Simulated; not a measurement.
**Zr₃O: a line through a two-coordinate scan**

Aim: follow the energy of Zr₃O (P6_322, No. 182; 8 atoms in the cell) along one coordinate, c/a of the conventional cell at fixed volume, with the other held at shift of Zr1 along [1 0 0] = 0.05 Å.

The COD entry's cell or inner coordinates are ideal or old and differ from later refinements, so a difference from it is no clean test against experiment.

Computed with an electronic-structure code (DFT PBE, scalar-relativistic, plane waves, PAW, unless a step's input says otherwise).

15 further runs of the same task are left out: 15 set aside as unsound or not needed.

**1. The starting structure**

It takes space group P6_322 (No. 182, hexagonal). Conventional cell: a = 5.652 Å, b = 5.652 Å, c = 5.216 Å, α = 90.00°, β = 90.00°, γ = 120.00°. Around Zr (site symmetry 2) lie 2 O at 2.28 Å. O (site symmetry 32) is surrounded by 6 Zr at 2.28 Å.

Coordinates:

```
CELL_PARAMETERS angstrom
5.65171 0.00000 0.00000
-2.82585 4.89452 0.00000
0.00000 0.00000 5.21605
ATOMIC_POSITIONS crystal
Zr 0.33945 0.00000 0.00000
Zr 0.33945 0.33945 0.50000
Zr 0.00000 0.33945 0.00000
Zr 0.66055 0.00000 0.50000
Zr 0.66055 0.66055 0.00000
Zr 0.00000 0.66055 0.50000
O 0.33333 0.66667 0.25000
O 0.66667 0.33333 0.75000
```

This cell was relaxed beforehand with the same method: volume 18.04 Å³/atom, gap on the mesh none (metal).

**2. The scan**

Atoms count from 1 in the order of the input.

The energy is mapped over a free internal coordinate and the cell.

The axes are (1) shift of Zr1 along [1 0 0], its symmetry partners moved as symmetry demands (measured in the relaxed cell): 7 values from −0.15 Å; (2) c/a of the conventional cell at fixed volume: 7 values from 0.803 to 1.043.

Nothing else is relaxed (all other coordinates fixed). Energies count from the relaxed crystal. Points are written as (first, second).

**3. Point (0.05 Å, 0.803)**

input.yaml

```yaml
crystal:
  lattice:
    - [5.9203372427, 0.0, 0.0]
    - [-2.9601686214, 5.1271624512, 0.0]
    - [0.0, 0.0, 4.7534387722]
  atoms:
    - { symbol: Zr, position: [0.348294532, 0.0, 0.0] }
    - { symbol: Zr, position: [0.348294532, 0.348294532, 0.5] }
    - { symbol: Zr, position: [0.0, 0.348294532, 0.0] }
    - { symbol: Zr, position: [0.651705468, 0.0, 0.5] }
    - { symbol: Zr, position: [0.651705468, 0.651705468, 0.0] }
    - { symbol: Zr, position: [0.0, 0.651705468, 0.5] }
    - { symbol: O, position: [0.3333333333, 0.6666666667, 0.25] }
    - { symbol: O, position: [0.6666666667, 0.3333333333, 0.75] }
basis:
  ecutwfc: 520.0
kpoints:
  mp_grid: { grid: [9, 9, 8] }
hamiltonian:
  xc: pbe
  pseudopotentials: { kind: paw, paw: { folder: soft_1 } }
scf:
  occupations: { method: gaussian, width: 0.15 }
output:
  forces: true
  stress: true
  eigenvalues: true
```

On the command line:

```console
$ dft run input.yaml --threads 4 --pin off --max-ram 8192MiB --backend cpu --events-out ev --progress --plain --runs-dir out
```

The program printed (excerpt; [...] marks lines left out):

```text
Warning: RAYON_NUM_THREADS=4 ignored (pool sized by the plan → 4); use --threads N
[...]
Pseudopotentials: kind: paw
Pseudopotential: Zr, paw, valence charge 12, recommended cutoff 420 eV (normal), <dir>
Pseudopotential: O, paw, valence charge 6, recommended cutoff 420 eV (normal), <dir>
Functional definition: PBE
[...]
Crystal: 8 atoms, lattice volume = 144.288 Å³
Basis set: ecut = 520 eV, 3809 PW (Γ), exchange–correlation on 90×90×72 points (8 copies of the dense FFT grid, shifted against one another)
Bands: 51, of which v1, the nominal top of the filled ones, is band 42 counted from 1 (41 counted from 0)
Symmetry: 12 space group operations
Space group: P6322 (ITA 182), of the structure as read, at distance tolerance 5.2e-5 Å
k-points: 60 of 648 (time reversal used)
[...]
SCF iter   1: F=—  HF=-26251.144121 eV  |F-HF|=—  |Δ(HF+E_count)|=         —  Δρ=1.49e-1  dr2=4.29e1  ethr=3.10e-3  ⟨swp⟩=6.8  Hψ=12664  notcnv=0
[...]
SCF iter   9: F=-26243.308079 eV  HF=-26243.308079 eV  |F-HF|=5.55e-9  |Δ(HF+E_count)|=   1.73e-8  Δρ=2.44e-6  dr2=1.30e-8  ethr=1.19e-10  ⟨swp⟩=15.1  Hψ=14288  notcnv=0
[...]
SCF converged after 9 iterations
Free energy (F): -26243.308079 eV
[...]
E sigma→0 (E₀):  -26243.276639 eV
Entropy (-TS):   -0.062880 eV (-7.860 meV/atom)
Fermi energy:    14.641173 eV
[...]
--- Forces (eV/Å), atoms counted from 1 ---
  atom   1  Zr    -0.47724551    -0.00000000     0.00000000
  atom   2  Zr    -0.23862275    -0.41330673    -0.00000000
  atom   3  Zr     0.23862275    -0.41330673     0.00000000
  atom   4  Zr     0.47724551     0.00000000    -0.00000000
  atom   5  Zr     0.23862275     0.41330673     0.00000000
  atom   6  Zr    -0.23862275     0.41330673     0.00000000
  atom   7  O      0.00000000     0.00000000     0.00000000
  atom   8  O     -0.00000000    -0.00000000    -0.00000000
[...]
--- Stress (GPa, compression-positive) ---
       -4.724622      -0.000000       0.000000
        0.000000      -4.724622       0.000000
       -0.000000      -0.000000      15.954875
  P = ⅓ Tr σ = 2.1685 GPa (21.685 kbar)
--- Band table (eV; the first three rows and the last of 60) ---
[...]
```

It took 15 s on 4 threads of Arm Neoverse V1, shared host; peak memory 0.75 GiB.

Energy on the map's scale: 117 meV/atom.

**4. Changed: basis.precision f64, dispersion d3bj, hubbard.sites [{species: Zr, l: d, u_eff: 3.0}], hubbard.double_counting fll, eigensolver.kind davidson, ecutwfc left out**

input.yaml: that of step 3 with these lines changed.

```diff
@@ -15,3 +15,3 @@
 basis:
-  ecutwfc: 520.0
+  precision: f64
 kpoints:
@@ -21,7 +21,10 @@
   pseudopotentials: { kind: paw, paw: { folder: soft_1 } }
+  dispersion: d3bj
+  hubbard: { sites: [{ species: Zr, l: d, u_eff: 3.0 }], double_counting: fll }
 scf:
   occupations: { method: gaussian, width: 0.15 }
+  eigensolver: { kind: davidson }
 output:
   forces: true
+  eigenvalues: true
   stress: true
-  eigenvalues: true
```

On the command line:

```console
$ dft run input.yaml --threads 4 --pin off --max-ram 8192MiB --backend cpu --events-out ev --progress --plain --runs-dir out
```

The program printed (excerpt; [...] marks lines left out):

```text
Warning: RAYON_NUM_THREADS=4 ignored (pool sized by the plan → 4); use --threads N
Zr: projections on atomic orbitals take those of the free atom [Ar 3d10] 4s2 4p6 4d2 5s2, of charge +0.00 (hamiltonian.pseudopotentials.projection_atoms); the dataset's partial waves leave at most 4.1e-6 of an orbital's norm unspanned inside its sphere
O: projections on atomic orbitals take those of the free atom [He] 2s2 2p4, of charge +0.00 (hamiltonian.pseudopotentials.projection_atoms); the dataset's partial waves leave at most 1.9e-8 of an orbital's norm unspanned inside its sphere
[...]
Pseudopotentials: kind: paw
Pseudopotential: Zr, paw, valence charge 12, recommended cutoff 420 eV (normal), <dir>
Pseudopotential: O, paw, valence charge 6, recommended cutoff 420 eV (normal), <dir>
Functional definition: PBE
[...]
SCF converged after 9 iterations
Free energy (F): -26227.899005 eV
[...]
E sigma→0 (E₀):  -26227.864644 eV
Entropy (-TS):   -0.068722 eV (-8.590 meV/atom)
Fermi energy:    15.089674 eV
[...]
--- Forces (eV/Å), atoms counted from 1 ---
  atom   1  Zr    -0.58374933    -0.00000000    -0.00000000
  atom   2  Zr    -0.29187466    -0.50554175     0.00000000
  atom   3  Zr     0.29187466    -0.50554175     0.00000000
  atom   4  Zr     0.58374933     0.00000000    -0.00000000
  atom   5  Zr     0.29187466     0.50554175     0.00000000
  atom   6  Zr    -0.29187466     0.50554175     0.00000000
  atom   7  O      0.00000000     0.00000000     0.00000000
  atom   8  O     -0.00000000    -0.00000000     0.00000000
[...]
--- Stress (GPa, compression-positive) ---
       -5.450459      -0.000000      -0.000000
        0.000000      -5.450459       0.000000
       -0.000000       0.000000      15.897077
  P = ⅓ Tr σ = 1.6654 GPa (16.654 kbar)
--- Band table (eV; the first three rows and the last of 60) ---
[...]
Occupation matrices written to <dir>
```

Run time: 26 s. Hardware: 4 threads of Arm Neoverse V1, shared host; peak memory 0.85 GiB.

```tsv
run	ending	energy change	pressure (GPa)	gap (eV)	force (eV/Å)	cycles	time
step 3	converged	0	2.2	0.00	0.48	9	15 s
variant	converged	+1.93 eV/atom (U changed: no physical gain or loss) (offset of the dispersion model)	1.7	0.00	0.58	9	26 s
```

Changing the arithmetic precision, dispersion term, Hubbard U, solver and cutoff moves the energy by +1.93 eV/atom, and the pressure goes from 2.2 to 1.7 GPa and the largest force goes from 0.48 to 0.58 eV/Å. The U term adds an energy of its own, so the shift says nothing about which run is better. Cost: 26 s against 15 s.

**5. Point (0.05 Å, 0.843)**

input.yaml: that of step 3 with these lines changed.

```diff
@@ -2,5 +2,5 @@
   lattice:
-    - [5.9203372427, 0.0, 0.0]
-    - [-2.9601686214, 5.1271624512, 0.0]
-    - [0.0, 0.0, 4.7534387722]
+    - [5.8251652182, 0.0, 0.0]
+    - [-2.9125826091, 5.0447410602, 0.0]
+    - [0.0, 0.0, 4.9100317624]
   atoms:
@@ -27 +27,5 @@
   eigenvalues: true
+  write_density: true
+  write_potential: true
+  elf: true
+  volumetric_format: npy
```

On the command line:

```console
$ dft run input.yaml --threads 4 --pin off --max-ram 8192MiB --backend cpu --events-out ev --progress --plain --runs-dir out
```

The program printed (excerpt; [...] marks lines left out):

```text
Warning: RAYON_NUM_THREADS=4 ignored (pool sized by the plan → 4); use --threads N
[...]
Pseudopotentials: kind: paw
Pseudopotential: Zr, paw, valence charge 12, recommended cutoff 420 eV (normal), <dir>
Pseudopotential: O, paw, valence charge 6, recommended cutoff 420 eV (normal), <dir>
Functional definition: PBE
[...]
Crystal: 8 atoms, lattice volume = 144.288 Å³
Basis set: ecut = 520 eV, 3847 PW (Γ), exchange–correlation on 90×90×80 points (8 copies of the dense FFT grid, shifted against one another)
Bands: 51, of which v1, the nominal top of the filled ones, is band 42 counted from 1 (41 counted from 0)
Symmetry: 12 space group operations
Space group: P6322 (ITA 182), of the structure as read, at distance tolerance 5.2e-5 Å
k-points: 60 of 648 (time reversal used)
[...]
SCF iter   1: F=—  HF=-26251.429742 eV  |F-HF|=—  |Δ(HF+E_count)|=         —  Δρ=1.46e-1  dr2=4.10e1  ethr=3.10e-3  ⟨swp⟩=6.8  Hψ=12363  notcnv=0
[...]
SCF converged after 9 iterations
Free energy (F): -26243.806420 eV
[...]
E sigma→0 (E₀):  -26243.772796 eV
Entropy (-TS):   -0.067248 eV (-8.406 meV/atom)
Fermi energy:    14.626857 eV
[...]
--- Forces (eV/Å), atoms counted from 1 ---
  atom   1  Zr    -0.52045902     0.00000000     0.00000000
  atom   2  Zr    -0.26022951    -0.45073073     0.00000000
  atom   3  Zr     0.26022951    -0.45073073    -0.00000000
  atom   4  Zr     0.52045902    -0.00000000     0.00000000
  atom   5  Zr     0.26022951     0.45073073     0.00000000
  atom   6  Zr    -0.26022951     0.45073073    -0.00000000
  atom   7  O      0.00000000     0.00000000    -0.00000000
  atom   8  O      0.00000000    -0.00000000     0.00000000
[...]
--- Stress (GPa, compression-positive) ---
       -2.696891      -0.000000       0.000000
       -0.000000      -2.696891       0.000000
        0.000000       0.000000      10.641984
  P = ⅓ Tr σ = 1.7494 GPa (17.494 kbar)
--- Band table (eV; the first three rows and the last of 60) ---
[...]
```

It took 21 s on 4 threads of Arm Neoverse V1, shared host; peak memory 0.77 GiB.

Density in a lattice plane of the grid's cell (edges 5.83 and 4.91 Å, at 0.333 of the third edge), which holds Zr and O.

Ten even steps from '0' (0.12 e/Å³) to '9' (8.45 e/Å³):
```
443100000000000000000234
321000000000000121000012
000000000000002565200000
000000000000013797310000
000000000000002565200000
000000123210000121000000
000001344432000000000000
000001344442000000000000
000001344432000000000000
000000123210000000000000
000000000000000000000000
000000000000000000000000
000000000000000000000000
321000000000000000000012
443100000000000000000234
443100000000000000000244
```
Columns run along the first of these edges and rows up along the second, over one cell in 24 and 16 even steps from the bottom left corner. Atoms in the plane (fractional): Zr at (0.35, 0.50), Zr at (0.00, 0.00), O at (0.67, 0.75).

ELF in the same plane.

Values, 10 rows by 12 columns:
```
0.72 0.70 0.21 0.51 0.72 0.39 0.20 0.60 0.76 0.54 0.18 0.75
0.43 0.23 0.20 0.40 0.39 0.22 0.45 0.79 0.52 0.79 0.29 0.19
0.39 0.39 0.20 0.26 0.44 0.22 0.29 0.79 0.51 0.79 0.43 0.22
0.72 0.51 0.21 0.72 0.75 0.77 0.16 0.55 0.79 0.62 0.20 0.39
0.74 0.43 0.34 0.75 0.15 0.71 0.47 0.11 0.22 0.15 0.17 0.49
0.72 0.41 0.15 0.73 0.75 0.75 0.27 0.18 0.29 0.28 0.38 0.62
0.39 0.27 0.10 0.21 0.44 0.30 0.22 0.47 0.59 0.55 0.50 0.45
0.43 0.19 0.10 0.28 0.39 0.45 0.51 0.55 0.59 0.47 0.21 0.28
0.72 0.71 0.16 0.41 0.72 0.61 0.38 0.28 0.30 0.18 0.28 0.74
0.10 0.74 0.34 0.43 0.74 0.49 0.16 0.14 0.20 0.10 0.48 0.69
```
Columns run along the first of these edges and rows up along the second, over one cell in 12 and 10 even steps from the bottom left corner. Atoms in the plane (fractional): Zr at (0.35, 0.50), Zr at (0.00, 0.00), O at (0.67, 0.75).

Both are smooth fields of the valence electrons: close to the nuclei they are not physical.

The highest ELF values outside the cores: 0.82 in the shell around O, 0.6 Å from O; 0.75 between the atoms, 1.9 Å from Zr.

That is 54 meV/atom from the zero.

**6. Grid point (0.05 Å, 0.883)**

input.yaml: that of step 5 with these lines changed.

```diff
@@ -2,5 +2,5 @@
   lattice:
-    - [5.8251652182, 0.0, 0.0]
-    - [-2.9125826091, 5.0447410602, 0.0]
-    - [0.0, 0.0, 4.9100317624]
+    - [5.7358320548, 0.0, 0.0]
+    - [-2.8679160274, 4.9673762713, 0.0]
+    - [0.0, 0.0, 5.0641661211]
   atoms:
```

On the command line:

```console
$ dft run input.yaml --threads 4 --pin off --max-ram 8192MiB --backend cpu --events-out ev --progress --plain --runs-dir out
```

The program printed:

```text
[... 34 lines left out ...]
SCF 1 converged in 9 iterations: F = -26244.075584 eV  dr2 = 5.44e-9
SCF converged after 9 iterations
Free energy (F): -26244.075584 eV
Harris-Foulkes:  -26244.075584 eV  (|F-HF|=1.52e-9)
Internal energy: -26244.002654 eV  (E = F + TS)
E sigma→0 (E₀):  -26244.039119 eV
Entropy (-TS):   -0.072931 eV (-9.116 meV/atom)
Fermi energy:    14.621870 eV
--- Per-component energies (eV) ---
  E_band       = -517.802624
  E_kinetic    = 2239.798031
  E_local      = -4336.712845  (includes V_loc(G=0)·N_el)
  E_nonlocal   = 551.740505
  E_hartree    = 1481.663825
  E_xc         = -1074.606558
  E_vxc        = -1284.123375  (∫ρ·V_xc dr)
  E_paw        = -18108.417686  (= ΣΔE_a)
  E_vpaw       = -651.834678  (= ΣTr[D̂ρ^β])
  E_aug_tail   = 0.000346  (compensation charges beyond the density's cutoff)
  E_ewald      = -6997.468271
  E_smearing   = -0.072931  (= −TS)
  E_closure    = 0.000000  (closes the sum)
  Σ components = -26244.075584   (vs F -26244.075584, Δ=0.00e0)
--- Forces (eV/Å), atoms counted from 1 ---
  atom   1  Zr    -0.57185115     0.00000000     0.00000000
  atom   2  Zr    -0.28592557    -0.49523762     0.00000000
  atom   3  Zr     0.28592557    -0.49523762    -0.00000000
  atom   4  Zr     0.57185115    -0.00000000     0.00000000
  atom   5  Zr     0.28592557     0.49523762     0.00000000
  atom   6  Zr    -0.28592557     0.49523762    -0.00000000
  atom   7  O      0.00000000     0.00000000     0.00000000
  atom   8  O     -0.00000000    -0.00000000     0.00000000
  max |Σ_I F_I| component: 1.11e-16 eV/Å
--- Stress (GPa, compression-positive) ---
       -0.509699      -0.000000       0.000000
       -0.000000      -0.509699       0.000000
        0.000000      -0.000000       5.511418
  P = ⅓ Tr σ = 1.4973 GPa (14.973 kbar)
--- Band table (eV; the first three rows and the last of 60) ---
  k-point 0: bands = ["-34.3152", "-34.1656", "-34.1656", "-34.1422", "-34.1296", "-34.1296", "-13.4255", "-12.6483", "-12.5281", "-12.4932", "-12.4932", "-12.4266", "-12.4266", "-12.3995", "-12.2885", "-12.2885", "-12.1707", "-12.1707", "-12.0854", "-11.9978", "-11.9978", "-11.8829", "-11.8829", "-11.7972", "-6.1406", "-5.1137", "7.3246", "7.7813", "7.7813", "7.8618", "7.8618", "8.3576", "9.9869", "12.9984", "13.0433", "13.1480", "13.1480", "13.1632", "13.4903", "13.4903", "14.9095", "15.2810", "15.2810", "15.4967", "15.4967", "15.6461", "15.8612", "15.8612", "16.2418", "16.2418", "17.1975"]
  k-point 1: bands = ["-34.3087", "-34.1650", "-34.1634", "-34.1489", "-34.1318", "-34.1302", "-13.3888", "-12.6243", "-12.6169", "-12.5411", "-12.5359", "-12.4088", "-12.4071", "-12.3936", "-12.3582", "-12.1987", "-12.1633", "-12.0991", "-12.0933", "-11.9881", "-11.9812", "-11.8940", "-11.8798", "-11.8390", "-6.0933", "-5.1464", "7.3499", "7.5026", "7.5522", "8.0527", "8.1575", "8.2788", "10.1686", "12.9417", "13.0679", "13.0728", "13.3263", "13.3430", "13.3906", "13.6760", "14.8559", "15.0970", "15.1448", "15.1540", "15.4619", "15.5382", "15.8197", "16.2331", "16.3802", "16.5125", "17.2774"]
  k-point 2: bands = ["-34.2903", "-34.1679", "-34.1617", "-34.1588", "-34.1363", "-34.1334", "-13.2838", "-12.7132", "-12.6472", "-12.6144", "-12.5546", "-12.4965", "-12.4590", "-12.4011", "-12.2403", "-12.1522", "-12.1370", "-12.0482", "-12.0398", "-11.9584", "-11.9509", "-11.9381", "-11.9123", "-11.8827", "-5.9632", "-5.2417", "7.2607", "7.2852", "7.4247", "8.1005", "8.2804", "8.3845", "10.6467", "12.8445", "13.1015", "13.2521", "13.3558", "13.5569", "13.5854", "13.9419", "14.7346", "14.7439", "14.8681", "14.9602", "15.1142", "15.2678", "15.8094", "16.5727", "16.7047", "16.9600", "17.0277"]
  k-point 59: bands = ["-34.1847", "-34.1847", "-34.1794", "-34.1794", "-34.1609", "-34.1609", "-13.0887", "-13.0887", "-12.6021", "-12.6021", "-12.5600", "-12.5600", "-12.2944", "-12.2944", "-12.1586", "-12.1586", "-12.0487", "-12.0487", "-12.0095", "-12.0095", "-11.9962", "-11.9962", "-11.9581", "-11.9581", "-5.6065", "-5.6065", "7.6468", "7.6468", "7.7230", "7.7230", "7.9791", "7.9791", "12.2508", "12.2508", "12.6636", "12.6636", "13.6447", "13.6447", "13.7892", "13.7892", "13.9593", "13.9593", "14.6913", "14.6913", "15.7723", "15.7723", "16.4169", "16.4169", "16.8725", "16.8725", "17.5429"]
```

Wall time 19 s (4 threads of Arm Neoverse V1, shared host); peak memory 0.77 GiB.

Density in a lattice plane of the grid's cell (edges 5.74 and 5.06 Å, at 0.333 of the third edge), which holds Zr and O.

Values in e/Å³, 10 rows by 12 columns:
```
3.50 1.93 0.38 0.19 0.18 0.17 0.22 0.56 0.96 0.58 0.55 2.36
0.59 0.35 0.19 0.18 0.19 0.18 0.42 2.45 6.10 2.50 0.44 0.38
0.19 0.18 0.19 0.34 0.57 0.38 0.46 2.47 6.10 2.49 0.40 0.18
0.18 0.19 0.37 1.91 3.45 2.39 0.58 0.58 0.96 0.56 0.22 0.17
0.19 0.20 0.62 3.43 3.79 3.97 0.97 0.19 0.17 0.16 0.17 0.19
0.18 0.17 0.33 1.90 3.45 2.36 0.51 0.15 0.13 0.14 0.17 0.19
0.19 0.16 0.15 0.31 0.57 0.40 0.20 0.15 0.14 0.15 0.17 0.19
0.59 0.32 0.16 0.16 0.19 0.19 0.17 0.15 0.14 0.15 0.20 0.40
3.50 1.92 0.34 0.17 0.18 0.19 0.17 0.14 0.13 0.15 0.49 2.34
3.69 3.41 0.63 0.20 0.19 0.19 0.17 0.16 0.17 0.19 0.92 3.91
```
Columns run along the first of these edges and rows up along the second, over one cell in 12 and 10 even steps from the bottom left corner. Atoms in the plane (fractional): Zr at (0.35, 0.50), Zr at (1.00, 0.00), O at (0.67, 0.75).

ELF in the same plane.

Values, 10 rows by 12 columns:
```
0.74 0.69 0.23 0.49 0.70 0.37 0.21 0.58 0.74 0.51 0.20 0.74
0.40 0.23 0.21 0.43 0.42 0.23 0.46 0.80 0.58 0.79 0.33 0.18
0.42 0.42 0.21 0.22 0.39 0.18 0.34 0.80 0.58 0.79 0.46 0.23
0.71 0.50 0.23 0.70 0.74 0.75 0.22 0.52 0.74 0.57 0.20 0.37
0.72 0.42 0.39 0.74 0.18 0.70 0.49 0.10 0.18 0.13 0.16 0.46
0.71 0.40 0.18 0.71 0.74 0.74 0.31 0.20 0.33 0.29 0.37 0.59
0.42 0.28 0.11 0.18 0.39 0.27 0.23 0.48 0.60 0.55 0.50 0.47
0.40 0.18 0.11 0.29 0.42 0.47 0.50 0.55 0.60 0.48 0.22 0.27
0.74 0.70 0.18 0.39 0.70 0.59 0.37 0.29 0.33 0.20 0.29 0.73
0.14 0.73 0.38 0.41 0.71 0.46 0.16 0.13 0.18 0.10 0.49 0.69
```
Columns run along the first of these edges and rows up along the second, over one cell in 12 and 10 even steps from the bottom left corner. Atoms in the plane (fractional): Zr at (0.35, 0.50), Zr at (1.00, 0.00), O at (0.67, 0.75).

Both are smooth fields of the valence electrons: close to the nuclei they are not physical.

Outside the cores ELF peaks at 0.81 in the shell around O, 0.6 Å from O; 0.74 between the atoms, 1.9 Å from Zr.

Energy on the map's scale: 21 meV/atom.

**7. The run at (0.05 Å, 0.923)**

input.yaml: that of step 6 with these lines changed.

```diff
@@ -2,5 +2,5 @@
   lattice:
-    - [5.7358320548, 0.0, 0.0]
-    - [-2.8679160274, 4.9673762713, 0.0]
-    - [0.0, 0.0, 5.0641661211]
+    - [5.6517075996, 0.0, 0.0]
+    - [-2.8258537998, 4.894522356, 0.0]
+    - [0.0, 0.0, 5.2160461744]
   atoms:
```

On the command line:

```console
$ dft run input.yaml --threads 4 --pin off --max-ram 8192MiB --backend cpu --events-out ev --progress --plain --runs-dir out
```

The program printed (excerpt; [...] marks lines left out):

```text
Warning: RAYON_NUM_THREADS=4 ignored (pool sized by the plan → 4); use --threads N
[...]
Pseudopotentials: kind: paw
Pseudopotential: Zr, paw, valence charge 12, recommended cutoff 420 eV (normal), <dir>
Pseudopotential: O, paw, valence charge 6, recommended cutoff 420 eV (normal), <dir>
Functional definition: PBE
[...]
Crystal: 8 atoms, lattice volume = 144.288 Å³
Basis set: ecut = 520 eV, 3883 PW (Γ), exchange–correlation on 90×90×80 points (8 copies of the dense FFT grid, shifted against one another)
Bands: 51, of which v1, the nominal top of the filled ones, is band 42 counted from 1 (41 counted from 0)
Symmetry: 12 space group operations
Space group: P6322 (ITA 182), of the structure as read, at distance tolerance 5.2e-5 Å
k-points: 60 of 648 (time reversal used)
[...]
SCF iter   1: F=—  HF=-26251.591676 eV  |F-HF|=—  |Δ(HF+E_count)|=         —  Δρ=1.44e-1  dr2=3.96e1  ethr=3.10e-3  ⟨swp⟩=6.7  Hψ=12085  notcnv=0
[...]
SCF converged after 9 iterations
Free energy (F): -26244.148396 eV
[...]
E sigma→0 (E₀):  -26244.106915 eV
Entropy (-TS):   -0.082963 eV (-10.370 meV/atom)
Fermi energy:    14.622853 eV
[...]
--- Forces (eV/Å), atoms counted from 1 ---
  atom   1  Zr    -0.61931144     0.00000000     0.00000000
  atom   2  Zr    -0.30965572    -0.53633944    -0.00000000
  atom   3  Zr     0.30965572    -0.53633944    -0.00000000
  atom   4  Zr     0.61931144     0.00000000    -0.00000000
  atom   5  Zr     0.30965572     0.53633944     0.00000000
  atom   6  Zr    -0.30965572     0.53633944    -0.00000000
  atom   7  O     -0.00000000     0.00000000    -0.00000000
  atom   8  O      0.00000000    -0.00000000     0.00000000
[...]
--- Stress (GPa, compression-positive) ---
        1.535937      -0.000000      -0.000000
       -0.000000       1.535937      -0.000000
       -0.000000       0.000000       1.156143
  P = ⅓ Tr σ = 1.4093 GPa (14.093 kbar)
--- Band table (eV; the first three rows and the last of 60) ---
[...]
```

Wall time 19 s (4 threads of Arm Neoverse V1, shared host); peak memory 0.77 GiB.

Energy on the map's scale: 12 meV/atom.

(Continued in part 2 of 2.)
